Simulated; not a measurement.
# CH₂Ga (quartet): wB97M-V, B2PLYP over vertical spin and charge gaps, def2-QZVPP

Aim: run CH₂Ga (quartet) with these functionals over vertical spin and charge gaps, and hold them against the top wave-function level at the same points.

Computed with an electronic-structure code, Gaussian basis. Level: def2-QZVPP, all electrons in the functionals, frozen cores in the correlation of double hybrids and RPA.

Plan: wB97M-V, B2PLYP, at charge 0, quartet; charge 0, doublet; charge 0, sextet; charge 1, triplet; charge 1, quintet.

10 further runs of the same task are left out: 10 set aside as unsound or not needed.

**1. The system**

The geometry is a PBE0/def2-TZVP stationary point (not a proven minimum). No spin-orbit coupling is included. The filled d shell of Ga may be among the frozen orbitals whatever the setting's name suggests; the logs give the count.

4 atoms, charge 0, spin multiplicity 4.

Atoms are counted from 1 here; the program's logs count them from 0.

Bond lengths: C1–Ga2 1.979 Å, C1–H3 1.085 Å, C1–H4 1.085 Å. Angles: Ga2–C1–H3 120.7°, Ga2–C1–H4 120.7°, H3–C1–H4 118.7°.

As a file:

```
C     0.00000    0.00000    1.63430
Ga    0.00000    0.00000   -0.34478
H     0.00000    0.93339    2.18758
H     0.00000   -0.93339    2.18758
```

No dispersion term is added; wB97M-V holds VV10 nonlocal correlation.

The geometry shown and the zero of energy belong to the point charge 0, quartet. The yardstick, RCCSD(T), and other wave-function levels (R restricted, U unrestricted, valence and pair active spaces) come from earlier runs.

**2. wB97M-V, charge 0, quartet**

Input file in.yaml:

```yaml
crystal:
  periodic: [false, false, false]
  atoms:
    - {symbol: C, position_ang: [0.000000, 0.000000, 1.634303]}
    - {symbol: Ga, position_ang: [0.000000, 0.000000, -0.344779]}
    - {symbol: H, position_ang: [0.000000, 0.933392, 2.187576]}
    - {symbol: H, position_ang: [0.000000, -0.933392, 2.187576]}
basis:
  gaussian: {orbitals: "def2-QZVPP.json"}
magnetization: {spin_polarized: true, initial_magnetization: 3}
hamiltonian: {xc: {name: wB97M-V}}
output: {orbitals: {seedname: orbitals}}
```

Run with:

```
$ dft run in.yaml --threads 2 --pin off --events-out ev --progress --plain --max-ram 24576MiB --backend cuda --devices 0, --max-vram 18GiB
```

Log:

```text
Functional definition: wB97M-V
  name "wB97M-V"
  cite "Mardirossian & Head-Gordon, J. Chem. Phys. 144, 214110 (2016) doi:10.1063/1.4952647"
  cite "Becke, J. Chem. Phys. 107, 8554 (1997) doi:10.1063/1.475007"
  cite "Vydrov & Van Voorhis, J. Chem. Phys. 133, 244103 (2010) doi:10.1063/1.3521275"
  # Of w^i u^j: cxij and so on, Table III.
  parameter omega = 0.3/bohr
  parameter cx = 0.15
  parameter cx01 = 1.007
  parameter cx10 = 0.259
  parameter css00 = 0.443
  parameter css04 = -1.437
  parameter css10 = -4.535
  parameter css20 = -3.390
  parameter css43 = 4.278
  parameter cos00 = 1.000
  parameter cos10 = 1.358
  parameter cos20 = 2.924
  parameter cos21 = -8.812
  parameter cos60 = -1.390
  parameter cos61 = 9.142
  parameter b = 6.0
  parameter c = 0.01
  gx(w, u) = 1 - cx + cx01*u + cx10*w
  gss(w, u) = css00 + css04*u^4 + css10*w + css20*w^2 + css43*w^4*u^3
  gos(w, u) = cos00 + cos10*w + (cos20 + cos21*u)*w^2 + (cos60 + cos61*u)*w^6
  exchange = spin_sum(e_x_unif_sr(omega)*gx(b97_w, b97_u_x)) + cx*exact_x_sr(omega) + exact_x_lr(omega)
  correlation = spin_sum(e_c_pw_mod_same_spin*gss(b97_w, b97_u_same))
      + integral(e_c_pw_mod_opposite_spin*gos(b97_w_opposite, b97_u_opposite)) + vv10(b, c)
870 factors; their error is unknown
173 factors; integrals over basis functions are off by at most 1.0e-4 eV
mean field evaluation 1: about -53438.5804 eV, gradient 2.3e1 eV
mean field evaluation 2: about -53439.1579 eV, gradient 2.3e1 eV
mean field evaluation 4: about -53440.9558 eV, gradient 1.5e0 eV
mean field evaluation 8: about -53440.9804 eV, gradient 6.7e-2 eV
mean field evaluation 16: about -53441.0687 eV, gradient 1.6e-4 eV
mean field -53441.06865174 eV, -1963.9230492942 hartree, gradient 9.1e-6 eV, S^2 3.757807; 1 other end points of the search recorded, 0 dependent functions left out
reference -53441.06869480 eV, -1963.9230508765 hartree; 21, 18 occupied and 185, 188 virtual orbitals, 870 factors
Total energy: -53441.06869480 eV, -1963.9230508765 hartree
```

Wall time 17 s (1 × H100 (card shared with other runs) with 2 threads of AMD EPYC 7R13, shared host); peak host memory 0.92 GiB.

From the report: ⟨S²⟩ of the determinant 3.758 (pure quartet: 3.75).

**3. wB97M-V, charge 0, doublet**

in.yaml, as its differences from that of step 2:

```diff
@@ -9,3 +9,3 @@
   gaussian: {orbitals: "def2-QZVPP.json"}
-magnetization: {spin_polarized: true, initial_magnetization: 3}
+magnetization: {spin_polarized: true, initial_magnetization: 1}
 hamiltonian: {xc: {name: wB97M-V}}
```

The command is unchanged.

Log:

```text
Functional definition: wB97M-V
  name "wB97M-V"
  cite "Mardirossian & Head-Gordon, J. Chem. Phys. 144, 214110 (2016) doi:10.1063/1.4952647"
  cite "Becke, J. Chem. Phys. 107, 8554 (1997) doi:10.1063/1.475007"
  cite "Vydrov & Van Voorhis, J. Chem. Phys. 133, 244103 (2010) doi:10.1063/1.3521275"
  # Of w^i u^j: cxij and so on, Table III.
  parameter omega = 0.3/bohr
  parameter cx = 0.15
  parameter cx01 = 1.007
  parameter cx10 = 0.259
  parameter css00 = 0.443
  parameter css04 = -1.437
  parameter css10 = -4.535
  parameter css20 = -3.390
  parameter css43 = 4.278
  parameter cos00 = 1.000
  parameter cos10 = 1.358
  parameter cos20 = 2.924
  parameter cos21 = -8.812
  parameter cos60 = -1.390
  parameter cos61 = 9.142
  parameter b = 6.0
  parameter c = 0.01
  gx(w, u) = 1 - cx + cx01*u + cx10*w
  gss(w, u) = css00 + css04*u^4 + css10*w + css20*w^2 + css43*w^4*u^3
  gos(w, u) = cos00 + cos10*w + (cos20 + cos21*u)*w^2 + (cos60 + cos61*u)*w^6
  exchange = spin_sum(e_x_unif_sr(omega)*gx(b97_w, b97_u_x)) + cx*exact_x_sr(omega) + exact_x_lr(omega)
  correlation = spin_sum(e_c_pw_mod_same_spin*gss(b97_w, b97_u_same))
      + integral(e_c_pw_mod_opposite_spin*gos(b97_w_opposite, b97_u_opposite)) + vv10(b, c)
870 factors; their error is unknown
173 factors; integrals over basis functions are off by at most 1.0e-4 eV
mean field evaluation 1: about -53433.4904 eV, gradient 4.1e1 eV
mean field evaluation 2: about -53421.2057 eV, gradient 5.9e1 eV
mean field evaluation 4: about -53442.2473 eV, gradient 2.2e0 eV
mean field evaluation 8: about -53442.2748 eV, gradient 1.3e-1 eV
mean field evaluation 16: about -53442.3638 eV, gradient 5.4e-3 eV
mean field evaluation 32: about -53443.4386 eV, gradient 1.3e-1 eV
mean field -53443.43881121 eV, -1964.0101510479 hartree, gradient 4.7e-5 eV, S^2 0.752968; 2 other end points of the search recorded, 0 dependent functions left out
reference -53443.43885314 eV, -1964.0101525888 hartree; 20, 19 occupied and 186, 187 virtual orbitals, 870 factors
Total energy: -53443.43885314 eV, -1964.0101525888 hartree
```

Run time: 9 s. Hardware: 1 × H100 (card shared with other runs) with 2 threads of AMD EPYC 7R13, shared host; peak host memory 0.91 GiB.

From the report: ⟨S²⟩ of the determinant 0.753 (pure doublet: 0.75).

From charge 0, quartet: -54.7 kcal/mol.

**4. wB97M-V, charge 0, sextet**

in.yaml, as its differences from that of step 3:

```diff
@@ -9,3 +9,3 @@
   gaussian: {orbitals: "def2-QZVPP.json"}
-magnetization: {spin_polarized: true, initial_magnetization: 1}
+magnetization: {spin_polarized: true, initial_magnetization: 5}
 hamiltonian: {xc: {name: wB97M-V}}
```

Same command.

Log:

```text
Functional definition: wB97M-V
  name "wB97M-V"
  cite "Mardirossian & Head-Gordon, J. Chem. Phys. 144, 214110 (2016) doi:10.1063/1.4952647"
  cite "Becke, J. Chem. Phys. 107, 8554 (1997) doi:10.1063/1.475007"
  cite "Vydrov & Van Voorhis, J. Chem. Phys. 133, 244103 (2010) doi:10.1063/1.3521275"
  # Of w^i u^j: cxij and so on, Table III.
  parameter omega = 0.3/bohr
  parameter cx = 0.15
  parameter cx01 = 1.007
  parameter cx10 = 0.259
  parameter css00 = 0.443
  parameter css04 = -1.437
  parameter css10 = -4.535
  parameter css20 = -3.390
  parameter css43 = 4.278
  parameter cos00 = 1.000
  parameter cos10 = 1.358
  parameter cos20 = 2.924
  parameter cos21 = -8.812
  parameter cos60 = -1.390
  parameter cos61 = 9.142
  parameter b = 6.0
  parameter c = 0.01
  gx(w, u) = 1 - cx + cx01*u + cx10*w
  gss(w, u) = css00 + css04*u^4 + css10*w + css20*w^2 + css43*w^4*u^3
  gos(w, u) = cos00 + cos10*w + (cos20 + cos21*u)*w^2 + (cos60 + cos61*u)*w^6
  exchange = spin_sum(e_x_unif_sr(omega)*gx(b97_w, b97_u_x)) + cx*exact_x_sr(omega) + exact_x_lr(omega)
  correlation = spin_sum(e_c_pw_mod_same_spin*gss(b97_w, b97_u_same))
      + integral(e_c_pw_mod_opposite_spin*gos(b97_w_opposite, b97_u_opposite)) + vv10(b, c)
870 factors; their error is unknown
173 factors; integrals over basis functions are off by at most 1.0e-4 eV
mean field evaluation 1: about -53432.9512 eV, gradient 1.7e1 eV
mean field evaluation 2: about -53433.6613 eV, gradient 1.7e1 eV
mean field evaluation 4: about -53434.1252 eV, gradient 8.5e-1 eV
mean field evaluation 8: about -53434.2270 eV, gradient 2.5e-2 eV
mean field evaluation 16: about -53434.2270 eV, gradient 2.8e-5 eV
mean field -53434.22698712 eV, -1963.6716227567 hartree, gradient 2.8e-5 eV, S^2 8.754829; 0 other end points of the search recorded, 0 dependent functions left out
reference -53434.22702849 eV, -1963.6716242773 hartree; 22, 17 occupied and 184, 189 virtual orbitals, 870 factors
Total energy: -53434.22702849 eV, -1963.6716242773 hartree
```

Run time: 6.5 s. Hardware: 1 × H100 (card shared with other runs) with 2 threads of AMD EPYC 7R13, shared host; peak host memory 0.91 GiB.

From the report: ⟨S²⟩ of the determinant 8.755 (pure sextet: 8.75).

From charge 0, quartet: +157.8 kcal/mol.

**5. wB97M-V, charge 1, triplet**

in.yaml, as its differences from that of step 4:

```diff
@@ -9,3 +9,4 @@
   gaussian: {orbitals: "def2-QZVPP.json"}
-magnetization: {spin_polarized: true, initial_magnetization: 5}
+total_charge: 1
+magnetization: {spin_polarized: true, initial_magnetization: 2}
 hamiltonian: {xc: {name: wB97M-V}}
```

Launched as before.

Log:

```text
Functional definition: wB97M-V
  name "wB97M-V"
  cite "Mardirossian & Head-Gordon, J. Chem. Phys. 144, 214110 (2016) doi:10.1063/1.4952647"
  cite "Becke, J. Chem. Phys. 107, 8554 (1997) doi:10.1063/1.475007"
  cite "Vydrov & Van Voorhis, J. Chem. Phys. 133, 244103 (2010) doi:10.1063/1.3521275"
  # Of w^i u^j: cxij and so on, Table III.
  parameter omega = 0.3/bohr
  parameter cx = 0.15
  parameter cx01 = 1.007
  parameter cx10 = 0.259
  parameter css00 = 0.443
  parameter css04 = -1.437
  parameter css10 = -4.535
  parameter css20 = -3.390
  parameter css43 = 4.278
  parameter cos00 = 1.000
  parameter cos10 = 1.358
  parameter cos20 = 2.924
  parameter cos21 = -8.812
  parameter cos60 = -1.390
  parameter cos61 = 9.142
  parameter b = 6.0
  parameter c = 0.01
  gx(w, u) = 1 - cx + cx01*u + cx10*w
  gss(w, u) = css00 + css04*u^4 + css10*w + css20*w^2 + css43*w^4*u^3
  gos(w, u) = cos00 + cos10*w + (cos20 + cos21*u)*w^2 + (cos60 + cos61*u)*w^6
  exchange = spin_sum(e_x_unif_sr(omega)*gx(b97_w, b97_u_x)) + cx*exact_x_sr(omega) + exact_x_lr(omega)
  correlation = spin_sum(e_c_pw_mod_same_spin*gss(b97_w, b97_u_same))
      + integral(e_c_pw_mod_opposite_spin*gos(b97_w_opposite, b97_u_opposite)) + vv10(b, c)
870 factors; their error is unknown
173 factors; integrals over basis functions are off by at most 1.0e-4 eV
mean field evaluation 1: about -53425.6901 eV, gradient 4.4e1 eV
mean field evaluation 2: about -53424.9716 eV, gradient 4.5e1 eV
mean field evaluation 4: about -53435.1865 eV, gradient 3.9e0 eV
mean field evaluation 8: about -53435.2470 eV, gradient 1.6e-1 eV
mean field evaluation 16: about -53435.3361 eV, gradient 1.4e-3 eV
mean field -53435.33606708 eV, -1963.7123806936 hartree, gradient 4.0e-5 eV, S^2 2.011487; 0 other end points of the search recorded, 0 dependent functions left out
reference -53435.33611278 eV, -1963.7123823731 hartree; 20, 18 occupied and 186, 188 virtual orbitals, 870 factors
Total energy: -53435.33611278 eV, -1963.7123823731 hartree
```

Wall time 5.5 s (1 × H100 (card shared with other runs) with 2 threads of AMD EPYC 7R13, shared host); peak host memory 0.91 GiB.

From the report: ⟨S²⟩ of the determinant 2.011 (pure triplet: 2.00).

From charge 0, quartet: +132.2 kcal/mol.

**6. wB97M-V, charge 1, quintet**

in.yaml, as its differences from that of step 5:

```diff
@@ -10,3 +10,3 @@
 total_charge: 1
-magnetization: {spin_polarized: true, initial_magnetization: 2}
+magnetization: {spin_polarized: true, initial_magnetization: 4}
 hamiltonian: {xc: {name: wB97M-V}}
```

Launched as before.

Log:

```text
Functional definition: wB97M-V
  name "wB97M-V"
  cite "Mardirossian & Head-Gordon, J. Chem. Phys. 144, 214110 (2016) doi:10.1063/1.4952647"
  cite "Becke, J. Chem. Phys. 107, 8554 (1997) doi:10.1063/1.475007"
  cite "Vydrov & Van Voorhis, J. Chem. Phys. 133, 244103 (2010) doi:10.1063/1.3521275"
  # Of w^i u^j: cxij and so on, Table III.
  parameter omega = 0.3/bohr
  parameter cx = 0.15
  parameter cx01 = 1.007
  parameter cx10 = 0.259
  parameter css00 = 0.443
  parameter css04 = -1.437
  parameter css10 = -4.535
  parameter css20 = -3.390
  parameter css43 = 4.278
  parameter cos00 = 1.000
  parameter cos10 = 1.358
  parameter cos20 = 2.924
  parameter cos21 = -8.812
  parameter cos60 = -1.390
  parameter cos61 = 9.142
  parameter b = 6.0
  parameter c = 0.01
  gx(w, u) = 1 - cx + cx01*u + cx10*w
  gss(w, u) = css00 + css04*u^4 + css10*w + css20*w^2 + css43*w^4*u^3
  gos(w, u) = cos00 + cos10*w + (cos20 + cos21*u)*w^2 + (cos60 + cos61*u)*w^6
  exchange = spin_sum(e_x_unif_sr(omega)*gx(b97_w, b97_u_x)) + cx*exact_x_sr(omega) + exact_x_lr(omega)
  correlation = spin_sum(e_c_pw_mod_same_spin*gss(b97_w, b97_u_same))
      + integral(e_c_pw_mod_opposite_spin*gos(b97_w_opposite, b97_u_opposite)) + vv10(b, c)
870 factors; their error is unknown
173 factors; integrals over basis functions are off by at most 1.0e-4 eV
mean field evaluation 1: about -53423.5690 eV, gradient 3.1e1 eV
mean field evaluation 2: about -53426.5357 eV, gradient 2.4e1 eV
mean field evaluation 4: about -53428.3619 eV, gradient 1.5e0 eV
mean field evaluation 8: about -53428.4718 eV, gradient 4.2e-2 eV
mean field evaluation 16: about -53428.4718 eV, gradient 8.6e-5 eV
mean field -53428.47179608 eV, -1963.4601233870 hartree, gradient 2.5e-5 eV, S^2 6.003933; 1 other end points of the search recorded, 0 dependent functions left out
reference -53428.47184364 eV, -1963.4601251350 hartree; 21, 17 occupied and 185, 189 virtual orbitals, 870 factors
Total energy: -53428.47184364 eV, -1963.4601251350 hartree
```

Wall time 6 s (1 × H100 (card shared with other runs) with 2 threads of AMD EPYC 7R13, shared host); peak host memory 0.93 GiB.

From the report: ⟨S²⟩ of the determinant 6.004 (pure quintet: 6.00).

From charge 0, quartet: +290.5 kcal/mol.

(Part 1 of 2 ends here.)
